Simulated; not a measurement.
Input file:

```yaml
crystal:
  lattice:
    - [-4.1797, -4.1797, 0.0]
    - [4.1797, -4.1797, 0.0]
    - [0.0, 0.0, 5.3338]
  atoms:
    - { symbol: Si, position: [0.5, 0.5, 0.0] }
    - { symbol: Si, position: [0.0, 0.5, 0.25] }
    - { symbol: O, position: [0.19387, 0.5, 0.0] }
    - { symbol: O, position: [0.0, 0.19387, 0.25] }
    - { symbol: O, position: [0.80613, 0.5, 0.0] }
    - { symbol: O, position: [0.0, 0.80613, 0.25] }
    - { symbol: Si, position: [0.5, 0.5, 0.5] }
    - { symbol: Si, position: [0.0, 0.5, 0.75] }
    - { symbol: O, position: [0.19387, 0.5, 0.5] }
    - { symbol: O, position: [0.0, 0.19387, 0.75] }
    - { symbol: O, position: [0.80613, 0.5, 0.5] }
    - { symbol: O, position: [0.0, 0.80613, 0.75] }
    - { symbol: Si, position: [0.0, 0.0, 0.0] }
    - { symbol: Si, position: [0.5, 0.0, 0.25] }
    - { symbol: O, position: [0.69387, 0.0, 0.0] }
    - { symbol: O, position: [0.5, 0.69387, 0.25] }
    - { symbol: O, position: [0.30613, 0.0, 0.0] }
    - { symbol: O, position: [0.5, 0.30613, 0.25] }
    - { symbol: Si, position: [0.0, 0.0, 0.5] }
    - { symbol: Si, position: [0.5, 0.0, 0.75] }
    - { symbol: O, position: [0.69387, 0.0, 0.5] }
    - { symbol: O, position: [0.5, 0.69387, 0.75] }
    - { symbol: O, position: [0.30613, 0.0, 0.5] }
    - { symbol: O, position: [0.5, 0.30613, 0.75] }
    - { symbol: Cu, position: [0.2263737, 0.3413033, 0.2455854], spin: 1.0 }
magnetization:
  spin_polarized: true
basis:
  ecutwfc: 420.0
kpoints:
  mp_grid: { grid: [2, 2, 3] }
hamiltonian:
  xc: pbe
  pseudopotentials: { kind: paw, paw: { folder: soft_1 } }
scf:
  occupations: { method: gaussian, width: 0.02 }
  lower_state_search: "off"
relax:
  f_tol: 0.03
  max_steps: 60
  adjacent_minimum: "off"
```

Command:

```bash
$ dft run input.yaml --threads 4 --pin off --max-ram 10240MiB --backend cpu --events-out ev --progress --plain --runs-dir out
```

Hardware: 4 threads of Arm Neoverse V1, on a shared host.

Task: Roughly how long does this run take, and how much memory?

Result: 3.4 min, with a peak of 1.1 GiB, for 17 ionic steps.
